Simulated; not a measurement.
# C2H8BN: Born-Oppenheimer dynamics

Aim: follow C2H8BN for 50 steps with a Nosé-Hoover thermostat (700 K) and see how far bonds stretch and how energy moves between motion and potential.

Program: an electronic-structure code, Gaussian basis. Level of theory: r2SCAN/6-31G*. These are calculated values, not measurements.

## Step 1: The geometry

The structure was relaxed beforehand with PBE0-D4 in a triple-zeta def2 set.

12 atoms, charge 0, spin multiplicity 1.

Atoms are counted from 1 here; the program's logs count them from 0.

Bond lengths: B1–C2 1.547 Å, B1–H5 1.223 Å, B1–H6 1.218 Å, B1–H8 1.224 Å, C2–N3 1.298 Å, C2–H7 1.094 Å, N3–C4 1.445 Å, N3–H9 1.014 Å, C4–H10 1.089 Å, C4–H11 1.092 Å, C4–H12 1.092 Å. Angles: C2–B1–H5 105.7°, C2–B1–H6 111.1°, C2–B1–H8 105.3°, H5–B1–H6 114.2°, H5–B1–H8 105.6°, H6–B1–H8 114.1°, B1–C2–N3 124.8°, B1–C2–H7 122.3°, N3–C2–H7 112.9°, C2–N3–C4 127.6°, C2–N3–H9 115.0°, C4–N3–H9 117.4°, N3–C4–H10 109.0°, N3–C4–H11 110.4°, N3–C4–H12 110.4°, H10–C4–H11 109.1°, H10–C4–H12 109.1°, H11–C4–H12 108.8°.

## Step 2: Dynamics

Input file in.yaml:

```yaml
crystal:
  periodic: [false, false, false]
  atoms:
    - {symbol: B, position_ang: [-1.427201, 1.341241, -0.043449]}
    - {symbol: C, position_ang: [-0.329973, 0.322647, -0.432725]}
    - {symbol: N, position_ang: [0.381116, -0.359722, 0.411679]}
    - {symbol: C, position_ang: [1.413787, -1.326735, 0.115866]}
    - {symbol: H, position_ang: [-1.117802, 2.387952, -0.595342]}
    - {symbol: H, position_ang: [-1.536458, 1.427707, 1.166804]}
    - {symbol: H, position_ang: [-0.077908, 0.104263, -1.474276]}
    - {symbol: H, position_ang: [-2.441129, 0.956424, -0.610238]}
    - {symbol: H, position_ang: [0.174351, -0.182462, 1.388277]}
    - {symbol: H, position_ang: [1.523855, -1.409364, -0.964348]}
    - {symbol: H, position_ang: [1.148605, -2.304639, 0.523131]}
    - {symbol: H, position_ang: [2.365857, -1.012412, 0.548519]}
basis:
  gaussian: {orbitals: "6-31G*"}
hamiltonian: {xc: {name: r2SCAN}}
md: {timestep: 1 fs, n_steps: 50, ensemble: nvt_nose_hoover, temperature: 700, initial_velocities: maxwell_boltzmann, seed: 292}
```

On the command line:

```console
$ dft run in.yaml --threads 2 --pin off --events-out ev --progress --plain --max-ram 4352MiB
```

Standard output:

```text
Functional definition: r2SCAN
  name "r2SCAN"
  cite "Furness, Kaplan, Ning, Perdew & Sun, J. Phys. Chem. Lett. 11, 8208 (2020) doi:10.1021/acs.jpclett.0c02405"
  cite "Furness, Kaplan, Ning, Perdew & Sun, J. Phys. Chem. Lett. 11, 9248 (2020) doi:10.1021/acs.jpclett.0c03077"
  parent r2scan
  parameter k0 = 0.174
  parameter k1 = 0.065
  parameter a1 = 4.9479
  exchange = r2scan_x(k0 = k0, k1 = k1, a1 = a1)
  correlation = r2scan_c
1015 factors; their error is unknown
mean field evaluation 1: about -4361.3628 eV, gradient 4.5e1 eV
mean field evaluation 2: about -4361.4613 eV, gradient 4.5e1 eV
mean field evaluation 4: about -4366.7778 eV, gradient 2.8e0 eV
mean field evaluation 8: about -4366.7981 eV, gradient 9.1e-2 eV
mean field evaluation 16: about -4366.7278 eV, gradient 8.7e-5 eV
mean field -4366.72782092 eV, -160.4742875446 hartree, gradient 1.5e-5 eV, S^2 0.000000; 0 other end points of the search recorded, 0 dependent functions left out
the calculation of the forces begins
reference -4366.72782803 eV, -160.4742878055 hartree; 16, 16 occupied and 60, 60 virtual orbitals, 1015 factors
md step     0: t =     0.00 fs  T =   700.0 K  F+E_penalty+E_count = -4366.72782092 eV  E_kin = 0.904820 eV  conserved = -4365.82300093 eV  (27 SCF iters)
these checks for a lower state are left out or cut short: starts, cluster_reference, orbital_swaps, neighbouring_geometries, increment
1015 factors; their error is unknown
mean field -4366.60335163 eV, -160.4697133823 hartree, gradient 2.5e-5 eV, S^2 0.000000; 0 other end points of the search recorded, 0 dependent functions left out
the calculation of the forces begins
reference -4366.60335874 eV, -160.4697136437 hartree; 16, 16 occupied and 60, 60 virtual orbitals, 1015 factors
md step     1: t =     1.00 fs  T =   610.0 K  F+E_penalty+E_count = -4366.60335163 eV  E_kin = 0.788424 eV  conserved = -4365.81493065 eV  (29 SCF iters)
these checks for a lower state are left out or cut short: starts, cluster_reference, orbital_swaps, neighbouring_geometries, increment
1015 factors; their error is unknown
mean field evaluation 32: about -4366.3808 eV, gradient 2.5e-5 eV
mean field -4366.38084150 eV, -160.4615362859 hartree, gradient 2.5e-5 eV, S^2 0.000000; 0 other end points of the search recorded, 0 dependent functions left out
the calculation of the forces begins
reference -4366.38084863 eV, -160.4615365478 hartree; 16, 16 occupied and 60, 60 virtual orbitals, 1015 factors
md step     2: t =     2.00 fs  T =   449.2 K  F+E_penalty+E_count = -4366.38084150 eV  E_kin = 0.580654 eV  conserved = -4365.80021040 eV  (29 SCF iters)
[... from here on, the SCF cycles and remarks between the steps are left out ...]
md step     3: t =     3.00 fs  T =   363.3 K  F+E_penalty+E_count = -4366.26966979 eV  E_kin = 0.469592 eV  conserved = -4365.80015194 eV  (29 SCF iters)
md step     4: t =     4.00 fs  T =   363.3 K  F+E_penalty+E_count = -4366.27851546 eV  E_kin = 0.469573 eV  conserved = -4365.80910796 eV  (29 SCF iters)
md step     5: t =     5.00 fs  T =   359.2 K  F+E_penalty+E_count = -4366.27691388 eV  E_kin = 0.464257 eV  conserved = -4365.81295809 eV  (30 SCF iters)
md step     6: t =     6.00 fs  T =   301.2 K  F+E_penalty+E_count = -4366.19891756 eV  E_kin = 0.389390 eV  conserved = -4365.80999401 eV  (29 SCF iters)
md step     7: t =     7.00 fs  T =   218.7 K  F+E_penalty+E_count = -4366.08561856 eV  E_kin = 0.282656 eV  conserved = -4365.80359637 eV  (30 SCF iters)
md step     8: t =     8.00 fs  T =   179.5 K  F+E_penalty+E_count = -4366.03151178 eV  E_kin = 0.232044 eV  conserved = -4365.80026588 eV  (29 SCF iters)
md step     9: t =     9.00 fs  T =   214.9 K  F+E_penalty+E_count = -4366.08207507 eV  E_kin = 0.277825 eV  conserved = -4365.80525004 eV  (29 SCF iters)
md step    10: t =    10.00 fs  T =   279.9 K  F+E_penalty+E_count = -4366.17016215 eV  E_kin = 0.361767 eV  conserved = -4365.80969215 eV  (30 SCF iters)
md step    11: t =    11.00 fs  T =   334.1 K  F+E_penalty+E_count = -4366.23682676 eV  E_kin = 0.431853 eV  conserved = -4365.80668695 eV  (29 SCF iters)
md step    12: t =    12.00 fs  T =   394.3 K  F+E_penalty+E_count = -4366.31479488 eV  E_kin = 0.509732 eV  conserved = -4365.80732062 eV  (29 SCF iters)
md step    13: t =    13.00 fs  T =   453.3 K  F+E_penalty+E_count = -4366.39467280 eV  E_kin = 0.585892 eV  conserved = -4365.81171876 eV  (30 SCF iters)
md step    14: t =    14.00 fs  T =   469.0 K  F+E_penalty+E_count = -4366.41493315 eV  E_kin = 0.606189 eV  conserved = -4365.81246610 eV  (29 SCF iters)
md step    15: t =    15.00 fs  T =   433.6 K  F+E_penalty+E_count = -4366.36457068 eV  E_kin = 0.560416 eV  conserved = -4365.80868475 eV  (29 SCF iters)
md step    16: t =    16.00 fs  T =   387.5 K  F+E_penalty+E_count = -4366.30018581 eV  E_kin = 0.500935 eV  conserved = -4365.80455655 eV  (29 SCF iters)
md step    17: t =    17.00 fs  T =   373.2 K  F+E_penalty+E_count = -4366.28158794 eV  E_kin = 0.482379 eV  conserved = -4365.80527889 eV  (29 SCF iters)
md step    18: t =    18.00 fs  T =   388.2 K  F+E_penalty+E_count = -4366.30285589 eV  E_kin = 0.501747 eV  conserved = -4365.80799044 eV  (48 SCF iters)
md step    19: t =    19.00 fs  T =   406.1 K  F+E_penalty+E_count = -4366.32608855 eV  E_kin = 0.524984 eV  conserved = -4365.80887921 eV  (29 SCF iters)
md step    20: t =    20.00 fs  T =   415.6 K  F+E_penalty+E_count = -4366.33650787 eV  E_kin = 0.537263 eV  conserved = -4365.80799130 eV  (29 SCF iters)
md step    21: t =    21.00 fs  T =   418.7 K  F+E_penalty+E_count = -4366.34087019 eV  E_kin = 0.541268 eV  conserved = -4365.80938006 eV  (30 SCF iters)
md step    22: t =    22.00 fs  T =   398.9 K  F+E_penalty+E_count = -4366.31588061 eV  E_kin = 0.515618 eV  conserved = -4365.81109553 eV  (29 SCF iters)
md step    23: t =    23.00 fs  T =   345.5 K  F+E_penalty+E_count = -4366.24102787 eV  E_kin = 0.446552 eV  conserved = -4365.80631343 eV  (30 SCF iters)
md step    24: t =    24.00 fs  T =   303.0 K  F+E_penalty+E_count = -4366.18056446 eV  E_kin = 0.391648 eV  conserved = -4365.80167309 eV  (31 SCF iters)
md step    25: t =    25.00 fs  T =   318.4 K  F+E_penalty+E_count = -4366.20067517 eV  E_kin = 0.411527 eV  conserved = -4365.80283329 eV  (30 SCF iters)
md step    26: t =    26.00 fs  T =   380.3 K  F+E_penalty+E_count = -4366.28475421 eV  E_kin = 0.491631 eV  conserved = -4365.80790377 eV  (31 SCF iters)
md step    27: t =    27.00 fs  T =   430.5 K  F+E_penalty+E_count = -4366.35392427 eV  E_kin = 0.556412 eV  conserved = -4365.81361365 eV  (30 SCF iters)
md step    28: t =    28.00 fs  T =   410.1 K  F+E_penalty+E_count = -4366.32634761 eV  E_kin = 0.530125 eV  conserved = -4365.81373963 eV  (31 SCF iters)
md step    29: t =    29.00 fs  T =   331.7 K  F+E_penalty+E_count = -4366.21386033 eV  E_kin = 0.428693 eV  conserved = -4365.80397696 eV  (31 SCF iters)
md step    30: t =    30.00 fs  T =   297.3 K  F+E_penalty+E_count = -4366.16241211 eV  E_kin = 0.384324 eV  conserved = -4365.79803785 eV  (31 SCF iters)
md step    31: t =    31.00 fs  T =   360.5 K  F+E_penalty+E_count = -4366.25236749 eV  E_kin = 0.465997 eV  conserved = -4365.80756575 eV  (30 SCF iters)
md step    32: t =    32.00 fs  T =   433.8 K  F+E_penalty+E_count = -4366.35327353 eV  E_kin = 0.560781 eV  conserved = -4365.81524491 eV  (31 SCF iters)
md step    33: t =    33.00 fs  T =   433.2 K  F+E_penalty+E_count = -4366.34712191 eV  E_kin = 0.559919 eV  conserved = -4365.81170232 eV  (30 SCF iters)
md step    34: t =    34.00 fs  T =   382.7 K  F+E_penalty+E_count = -4366.27371504 eV  E_kin = 0.494686 eV  conserved = -4365.80521613 eV  (30 SCF iters)
md step    35: t =    35.00 fs  T =   346.9 K  F+E_penalty+E_count = -4366.22425885 eV  E_kin = 0.448382 eV  conserved = -4365.80362112 eV  (30 SCF iters)
md step    36: t =    36.00 fs  T =   344.2 K  F+E_penalty+E_count = -4366.22255915 eV  E_kin = 0.444916 eV  conserved = -4365.80691015 eV  (31 SCF iters)
md step    37: t =    37.00 fs  T =   339.5 K  F+E_penalty+E_count = -4366.21871871 eV  E_kin = 0.438799 eV  conserved = -4365.81074284 eV  (30 SCF iters)
md step    38: t =    38.00 fs  T =   296.0 K  F+E_penalty+E_count = -4366.15906226 eV  E_kin = 0.382546 eV  conserved = -4365.80883194 eV  (31 SCF iters)
md step    39: t =    39.00 fs  T =   243.0 K  F+E_penalty+E_count = -4366.08098575 eV  E_kin = 0.314156 eV  conserved = -4365.80045509 eV  (30 SCF iters)
md step    40: t =    40.00 fs  T =   260.9 K  F+E_penalty+E_count = -4366.10292050 eV  E_kin = 0.337277 eV  conserved = -4365.80053890 eV  (30 SCF iters)
md step    41: t =    41.00 fs  T =   347.4 K  F+E_penalty+E_count = -4366.22304101 eV  E_kin = 0.449047 eV  conserved = -4365.81047691 eV  (30 SCF iters)
md step    42: t =    42.00 fs  T =   405.7 K  F+E_penalty+E_count = -4366.30071692 eV  E_kin = 0.524386 eV  conserved = -4365.81483301 eV  (29 SCF iters)
md step    43: t =    43.00 fs  T =   385.5 K  F+E_penalty+E_count = -4366.26725196 eV  E_kin = 0.498307 eV  conserved = -4365.80961671 eV  (31 SCF iters)
md step    44: t =    44.00 fs  T =   338.5 K  F+E_penalty+E_count = -4366.19660311 eV  E_kin = 0.437538 eV  conserved = -4365.80177044 eV  (29 SCF iters)
md step    45: t =    45.00 fs  T =   344.8 K  F+E_penalty+E_count = -4366.20202678 eV  E_kin = 0.445701 eV  conserved = -4365.80100002 eV  (31 SCF iters)
md step    46: t =    46.00 fs  T =   411.7 K  F+E_penalty+E_count = -4366.29375058 eV  E_kin = 0.532220 eV  conserved = -4365.80844117 eV  (30 SCF iters)
md step    47: t =    47.00 fs  T =   463.4 K  F+E_penalty+E_count = -4366.36372422 eV  E_kin = 0.598980 eV  conserved = -4365.81429329 eV  (30 SCF iters)
md step    48: t =    48.00 fs  T =   439.8 K  F+E_penalty+E_count = -4366.32705670 eV  E_kin = 0.568510 eV  conserved = -4365.81086709 eV  (30 SCF iters)
md step    49: t =    49.00 fs  T =   369.1 K  F+E_penalty+E_count = -4366.22794550 eV  E_kin = 0.477056 eV  conserved = -4365.80573680 eV  (30 SCF iters)
these checks for a lower state are left out or cut short: starts, cluster_reference, orbital_swaps, neighbouring_geometries, increment
1015 factors; their error is unknown
mean field -4366.13878824 eV, -160.4526409925 hartree, gradient 9.8e-6 eV, S^2 0.000000; 0 other end points of the search recorded, 0 dependent functions left out
the calculation of the forces begins
reference -4366.13879539 eV, -160.4526412552 hartree; 16, 16 occupied and 60, 60 virtual orbitals, 1015 factors
1015 factors; their error is unknown
mean field evaluation 416: about -4366.1388 eV, gradient 1.4e-4 eV
mean field -4366.13878824 eV, -160.4526409925 hartree, gradient 9.6e-6 eV, S^2 0.000000; 1 other end points of the search recorded, 0 dependent functions left out
the calculation of the forces begins
reference -4366.13879539 eV, -160.4526412552 hartree; 16, 16 occupied and 60, 60 virtual orbitals, 1015 factors
md step    50: t =    50.00 fs  T =   301.8 K  F+E_penalty+E_count = -4366.13878824 eV  E_kin = 0.390118 eV  conserved = -4365.80565838 eV  (48 SCF iters)
Total energy: -4366.13879539 eV, -160.4526412552 hartree
Atom 0 at    -1.364503     1.391377    -0.023395 Å, force    -2.058563     0.834706     0.305076 eV/Å
Atom 1 at    -0.449718     0.242840    -0.444009 Å, force     0.678010    -0.519292    -0.181426 eV/Å
Atom 2 at     0.340715    -0.416236     0.402918 Å, force     0.062089    -0.621547    -2.534497 eV/Å
Atom 3 at     1.490874    -1.285755     0.124445 Å, force     0.592569     1.310458     1.307105 eV/Å
Atom 4 at    -0.708912     2.432795    -0.242540 Å, force     0.211440    -0.406802     0.449092 eV/Å
Atom 5 at    -2.034018     1.330014     1.103126 Å, force     1.378700     0.081686    -1.107934 eV/Å
Atom 6 at    -0.419023    -0.031500    -1.554320 Å, force     0.662445     0.083240     1.515688 eV/Å
Atom 7 at    -2.143899     1.567166    -0.955618 Å, force    -0.237175    -0.267553     0.144612 eV/Å
Atom 8 at     0.264572    -0.169481     1.356883 Å, force    -0.325752     0.567397     1.260930 eV/Å
Atom 9 at     1.576677    -1.606981    -0.872261 Å, force    -0.497918    -0.368177    -1.639227 eV/Å
Atom 10 at     1.481836    -2.148932     0.774838 Å, force    -0.039754    -0.338626     0.331735 eV/Å
Atom 11 at     2.419451    -0.695319     0.311317 Å, force    -0.426091    -0.355489     0.148847 eV/Å
Dipole moment:     1.004973    -0.919211     0.051191 e Å
```

Wall time 1.9 min (2 threads of Arm Neoverse V1, shared host).

## Step 3: The trajectory

Every 4 steps, with energies from the start:

| time (fs) | T (K) | potential (meV) | conserved (meV) | B1–H6 (Å) |
| --- | --- | --- | --- | --- |
| 0.0 | 700 | 0.0 | 0.00 | 1.218 |
| 4.0 | 363 | 449.3 | 13.89 | 1.140 |
| 8.0 | 180 | 696.3 | 22.73 | 1.303 |
| 12.0 | 394 | 413.0 | 15.68 | 1.275 |
| 16.0 | 388 | 427.6 | 18.44 | 1.123 |
| 20.0 | 416 | 391.3 | 15.01 | 1.257 |
| 24.0 | 303 | 547.3 | 21.33 | 1.338 |
| 28.0 | 410 | 401.5 | 9.26 | 1.190 |
| 32.0 | 434 | 374.5 | 7.76 | 1.167 |
| 36.0 | 344 | 505.3 | 16.09 | 1.332 |
| 40.0 | 261 | 624.9 | 22.46 | 1.290 |
| 44.0 | 338 | 531.2 | 21.23 | 1.133 |
| 48.0 | 440 | 400.8 | 12.13 | 1.249 |

Positions (Å) and forces (eV/Å) at 50.0 fs:

```xyz
12

B    -1.365    1.391   -0.023   -2.059    0.835    0.305
C    -0.450    0.243   -0.444    0.678   -0.519   -0.181
N     0.341   -0.416    0.403    0.062   -0.622   -2.534
C     1.491   -1.286    0.124    0.593    1.310    1.307
H    -0.709    2.433   -0.243    0.211   -0.407    0.449
H    -2.034    1.330    1.103    1.379    0.082   -1.108
H    -0.419   -0.032   -1.554    0.662    0.083    1.516
H    -2.144    1.567   -0.956   -0.237   -0.268    0.145
H     0.265   -0.169    1.357   -0.326    0.567    1.261
H     1.577   -1.607   -0.872   -0.498   -0.368   -1.639
H     1.482   -2.149    0.775   -0.040   -0.339    0.332
H     2.419   -0.695    0.311   -0.426   -0.355    0.149
```

## Step 4: Results

| quantity | value |
| --- | --- |
| length | 50 steps of 1.0 fs |
| temperature, first and last frame | 700, 302 K |
| temperature, second half | mean 362 K, from 243 to 463 K |
| swing of the potential | 696 meV |
| largest change of the conserved energy | 24.96 meV |
| range of B1–H6 | 1.123 to 1.348 Å |

In words: From 700 K at the start the temperature swings between 180 and 700 K: with 12 atoms it has no steady value yet; starting near a minimum, about half of the kinetic energy flows into the potential. The conserved energy moves by 24.96 meV, 3.6 % of the potential's swing. B1–H6 swings most, by 0.22 Å; no bond breaks. A run of 50 fs gives no averages.
